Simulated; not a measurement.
# Re: stress in a strained cell

Aim: deform Re (zz strain of -2 %) and compute stress, forces and field gradients with LAPW, PAW and all-electron datasets made for the crystal.

Method: DFT LDA, scalar-relativistic.

## (1) The starting structure

The structure is hexagonal, space group P6_3/mmc (No. 194). The conventional cell has a = 2.603 Å, b = 2.603 Å, c = 4.162 Å, α = 90.00°, β = 90.00°, γ = 120.00°. Re (site symmetry -6m2) has 12 Re at 2.57 to 2.60 Å as nearest neighbours.

Coordinates:

```
CELL_PARAMETERS angstrom
2.60290 0.00000 0.00000
-1.30145 2.25418 0.00000
0.00000 0.00000 4.16200
ATOMIC_POSITIONS crystal
Re 0.33333 0.66667 0.25000
Re 0.66667 0.33333 0.75000
```

Atoms are numbered in the order of the input: Re1, Re2.

## (2) The deformed structure

Space group P6_3/mmc before, P6_3/mmc after.

## (3) All-electron LAPW

input.yaml

```yaml
crystal:
  lattice:
    - [2.6029010724, 0.0, 0.0]
    - [-1.3014505362, 2.2541784522, 0.0]
    - [0.0, 0.0, 4.07876]
  atoms:
    - { symbol: Re, position: [0.3333333333, 0.6666666667, 0.25] }
    - { symbol: Re, position: [0.6666666667, 0.3333333333, 0.75] }
kpoints:
  mp_grid: { grid: [14, 14, 8] }
  band_path:
    path:
      - [0.0, 0.0, 0.0]
      - [0.5, 0.0, 0.0]
      - [0.3333333333, 0.3333333333, 0.0]
      - [0.0, 0.0, 0.0]
      - [0.0, 0.0, 0.5]
      - [0.5, 0.0, 0.5]
      - [0.3333333333, 0.3333333333, 0.5]
      - [0.0, 0.0, 0.5]
      - [0.5, 0.0, 0.5]
    npoints: 5
scf:
  occupations: { method: fermi_dirac, width: 0.05 }
hamiltonian:
  xc: lda
  pseudopotentials: { kind: all_electron, lapw: { basis_error: 0.00025 } }
output:
  forces: true
  stress: true
  eigenvalues: true
```

On the command line:

```bash
dft run input.yaml --threads 1 --pin off --max-ram 3072MiB --backend cpu --events-out ev --progress --plain --runs-dir out
```

Log, cut to the lines that bear on the results:

```text
LAPW: plane waves up to 10.244 Å⁻¹, error target 2.5e-4 eV per atom; small_component_spin mean_spin; Re in spheres of 1.267 Å, 45 of its electrons in bands, Dirac shells []
[...]
Pseudopotentials: kind: all_electron
Pseudopotential: Re, LAPW, valence charge 45, Koelling and Harmon's equation, gaussian nucleus
Functional definition: SPW92
[...]
Crystal: 2 atoms, lattice volume = 23.932 Å³
Basis set: ecut = 399.8546330752358 eV, 439 PW (Γ), exchange–correlation at level 2
Bands: 54, of which v1, the nominal top of the filled ones, is band 45 counted from 1 (44 counted from 0)
Symmetry: 24 space group operations
Space group: P63/mmc (ITA 194), of the structure as read, at distance tolerance 2.9e-5 Å
k-points: 120 of 1568
[...]
SCF iter   1: F=—  HF=-907784.312349 eV  |F-HF|=—  |Δ(HF+E_count)|=         —  Δρ=3.03e-2  dr2=9.04e-2  ethr=1.00e-4  ⟨swp⟩=3.0  Hψ=40341  notcnv=0
[...]
SCF iter   8: F=-907784.045730 eV  HF=-907784.045730 eV  |F-HF|=2.33e-8  |Δ(HF+E_count)|=   1.50e-7  Δρ=1.66e-5  dr2=5.17e-8  ethr=9.44e-10  ⟨swp⟩=2.0  Hψ=19008  notcnv=0
[...]
NSCF: frozen V_eff on 41 k-points
SCF converged after 8 iterations
Free energy (F): -907784.045730 eV
[...]
E sigma→0 (E₀):  -907784.039354 eV
Entropy (-TS):   -0.012752 eV (-6.376 meV/atom)
Fermi energy:    38.317710 eV
[...]
--- Forces (eV/Å), atoms counted from 1 ---
  atom   1  Re    -0.00000000     0.00000000     0.00000000
  atom   2  Re     0.00000000    -0.00000000     0.00000000
[...]
--- Stress (GPa, compression-positive) ---
       99.321464      -0.000000       0.000000
        0.000000      99.321464       0.000000
        0.000000       0.000000     123.233105
  P = ⅓ Tr σ = 107.2920 GPa (1072.920 kbar)
--- Band table (eV; the first three rows and the last of 120) ---
[...]
```

It took 66 s on 1 thread of Arm Neoverse V2, shared host; peak memory 0.74 GiB.

Read from it: pressure 107.29 GPa; no gap.

## (4) PAW on the default files

input.yaml

```yaml
crystal:
  lattice:
    - [2.6029010724, 0.0, 0.0]
    - [-1.3014505362, 2.2541784522, 0.0]
    - [0.0, 0.0, 4.07876]
  atoms:
    - { symbol: Re, position: [0.3333333333, 0.6666666667, 0.25] }
    - { symbol: Re, position: [0.6666666667, 0.3333333333, 0.75] }
kpoints:
  mp_grid: { grid: [14, 14, 8] }
scf:
  occupations: { method: fermi_dirac, width: 0.05 }
hamiltonian:
  xc: lda
  pseudopotentials: { kind: paw }
output:
  forces: true
  stress: true
  eigenvalues: true
  efg: { contact_densities: true }
  write_density: true
  write_potential: true
  elf: true
  volumetric_format: npy
```

On the command line:

```bash
dft run input.yaml --threads 1 --pin off --max-ram 3072MiB --backend cpu --events-out ev --progress --plain --runs-dir out
```

Log, cut to the lines that bear on the results:

```text
Re: output.efg is read without spin–orbit coupling, which moves field gradients at and beside such atoms by some per cent and up to a factor of two; PAW files take it under magnetization.noncollinear and magnetization.spin_orbit
[...]
Pseudopotentials: kind: paw
Pseudopotential: Re, paw, valence charge 15, recommended cutoff 420 eV (normal)
[... 1 set-up line as earlier in the session ...]
[...]
Crystal: 2 atoms, lattice volume = 23.932 Å³
Basis set: ecut = 420 eV, 463 PW (Γ)
Bands: 19, of which v1, the nominal top of the filled ones, is band 15 counted from 1 (14 counted from 0)
[... 2 set-up lines as earlier in the session ...]
k-points: 120 of 1568
[...]
SCF iter   1: F=—  HF=-21213.913977 eV  |F-HF|=—  |Δ(HF+E_count)|=         —  Δρ=1.16e-2  dr2=1.08e-2  ethr=1.77e-3  ⟨swp⟩=5.8  Hψ=10998  notcnv=0
[...]
  atom   2  Re     0.00000000    -0.00000000     0.00000000
[...]
--- Stress (GPa, compression-positive) ---
       99.770912      -0.000000       0.000000
        0.000000      99.770912       0.000000
        0.000000       0.000000     123.742975
  P = ⅓ Tr σ = 107.7616 GPa (1077.616 kbar)
--- PAW observables at the nuclei: V_zz in 10²¹ V/m², potentials from the cell's mean, atoms counted from 1 ---
  atom   1  Re V_zz =   -11.507908   η = 0.0000   by run symmetry: allowed
            electrostatic potential = -15153.211512 V   contact ρ = 9507508.405449 e/Å³
  atom   2  Re V_zz =   -11.507908   η = 0.0000   by run symmetry: allowed
            electrostatic potential = -15153.211512 V   contact ρ = 9507508.405449 e/Å³
--- Band table (eV; the first three rows and the last of 120) ---
  k-point 0: bands = ["-49.7813", "-49.4384", "-13.0713", "-11.0206", "-11.0206", "-10.6349", "-10.6349", "-10.4728", "18.8298", "21.6898", "27.6038", "27.6038", "28.1882", "28.8795", "28.8795", "29.7024", "29.7024", "31.8540", "34.2268"]
[...]
```

Wall time 3.8 s (1 thread of Arm Neoverse V2, shared host); peak memory 0.36 GiB.

Result: pressure 107.76 GPa; no gap; Vzz Re1 -11.51 (η = 0.00) (10²¹ V/m²).

Density in a lattice plane of the grid's cell (edges 2.60 and 4.08 Å, at 0.333 of the third edge), which holds Re.

Ten even steps from ' ' (0.44 e/Å³) to '@' (6.94 e/Å³):
```
                  ..........    
              ..::====++==--..  
            ..--++##%%%%##**--..
..          ::==##@@@@@@@@%%++--
..        ..::++%%@@@@@@@@%%**--
..          ::==##@@@@@@@@%%++--
            ..--++##%%%%##**==::
              ..::==++++==--::  
                ......::....    
                                
                                
                                
  ........                      
....::::::..                    
..::::::::....                  
....::::::..                    
  ........                      
                                
                                
                                
```
Columns run along the first of these edges and rows up along the second, over one cell in 16 and 20 even steps from the bottom left corner. Atoms in the plane (fractional): Re at (0.67, 0.75).

ELF in the same plane.

Ten even steps from '0' (0.24) to '9' (0.72):
```
1222210012332110
0122101357888641
1022113699999974
2011114898657996
2111125996325897
2011114898557996
1022113699999974
0122111357887641
1222211123333210
1111111111111111
1000011222222222
0000001123333321
1222211112333210
2345431001222100
2455532001221000
2345431001222100
1222211112333210
0000001233333321
1000011222222222
2111122110000012
```
Columns run along the first of these edges and rows up along the second, over one cell in 16 and 20 even steps from the bottom left corner. Atoms in the plane (fractional): Re at (0.67, 0.75).

Both are smooth fields of the valence electrons: close to the nuclei they are not physical.

Maxima of ELF outside the ion cores: 0.46 between the atoms, 1.5 Å from Re.

## (5) Datasets made for this crystal

Changes to input.yaml since step 4:

```diff
@@ -14,3 +14,3 @@
   xc: lda
-  pseudopotentials: { kind: paw }
+  pseudopotentials: { kind: all_electron, datasets: crystal }
 output:
@@ -20,5 +20 @@
   efg: { contact_densities: true }
-  write_density: true
-  write_potential: true
-  elf: true
-  volumetric_format: npy
```

On the command line:

```bash
dft run input.yaml --threads 1 --pin off --max-ram 3072MiB --backend cpu --events-out ev --progress --plain --runs-dir out
```

Log, cut to the lines that bear on the results:

```text
[...]
band count auto-derived: 21 (N_el = 30.0; filled up to band 15; 19 by the electrons, moments and atoms)
Re: output.efg is read without spin–orbit coupling, which moves field gradients at and beside such atoms by some per cent and up to a factor of two; PAW files take it under magnetization.noncollinear and magnetization.spin_orbit
[...]
[... 1 set-up line as earlier in the session ...]
Pseudopotential: Re, paw, valence charge 29, recommended cutoff 320 eV (normal), Koelling and Harmon's equation, gaussian nucleus
[... 1 set-up line as earlier in the session ...]
[...]
Crystal: 2 atoms, lattice volume = 23.932 Å³
Basis set: ecut = 320 eV, 311 PW (Γ)
Bands: 21, of which v1, the nominal top of the filled ones, is band 15 counted from 1 (14 counted from 0)
[... 2 set-up lines as earlier in the session ...]
k-points: 120 of 1568
[...]
--- Stress (GPa, compression-positive) ---
       99.325180       0.000000       0.000000
        0.000000      99.325180       0.000000
        0.000000       0.000000     123.233754
  P = ⅓ Tr σ = 107.2947 GPa (1072.947 kbar)
  It holds what live shells' own plane waves past their cutoff add
--- PAW observables at the nuclei: V_zz in 10²¹ V/m², potentials from the cell's mean, atoms counted from 1 ---
  atom   1  Re V_zz =   -11.303615   η = 0.0000   by run symmetry: allowed
            electrostatic potential = -15146.504056 V   contact ρ = 9502288.527386 e/Å³
  atom   2  Re V_zz =   -11.303615   η = 0.0000   by run symmetry: allowed
            electrostatic potential = -15146.504056 V   contact ρ = 9502288.527386 e/Å³
--- Band table (eV; the first three rows and the last of 120) ---
  k-point 0: bands = ["-41.4380", "-41.0960", "-4.7060", "-2.6651", "-2.6651", "-2.2755", "-2.2755", "-2.1133", "27.2211", "30.0870", "35.9964", "35.9964", "36.5805", "37.2704", "37.2704", "38.0930", "38.0930", "40.2474", "42.6130"]
[...]
```

Run time: 26 s. Hardware: 1 thread of Arm Neoverse V2, shared host; peak memory 0.88 GiB.

Read from it: pressure 107.29 GPa; no gap; Vzz Re1 -11.30 (η = 0.00) (10²¹ V/m²).

## (6) Stress and forces compared

Stress (GPa, compression positive):

```csv
method,xx,yy,zz,yz,xz,xy
LAPW,99.32,99.32,123.23,0.00,0.00,0.00
PAW,99.77,99.77,123.74,0.00,0.00,0.00
crystal datasets,99.33,99.33,123.23,0.00,0.00,0.00
```

| method | pressure (GPa) | Vzz Re1 (10²¹ V/m²) | SCF cycles, all passes |
| --- | --- | --- | --- |
| LAPW | 107.29 | – | 8 |
| PAW | 107.76 | -11.51 | 6 |
| crystal datasets | 107.29 | -11.30 | 8 |

## (7) Outcome

```
                                 quantity                                                 value
                                 pressure  LAPW 107.29, PAW 107.76, crystal datasets 107.29 GPa
largest shear or deviatoric stress (LAPW)                                             15.94 GPa
```

**Reading.** The largest part of the stress beyond the pressure is 15.94 GPa in size, in the zz component; the atoms are carried along and not relaxed. No run of the undeformed cell stands beside it, so the pressure holds what the given cell had before the change. PAW: stress within 0.51 GPa of LAPW. Crystal datasets: stress within 0.01 GPa of LAPW. Spin-orbit coupling is left out, though the cell holds Re; in elements this heavy it can shift bands and gaps by tenths of an eV.
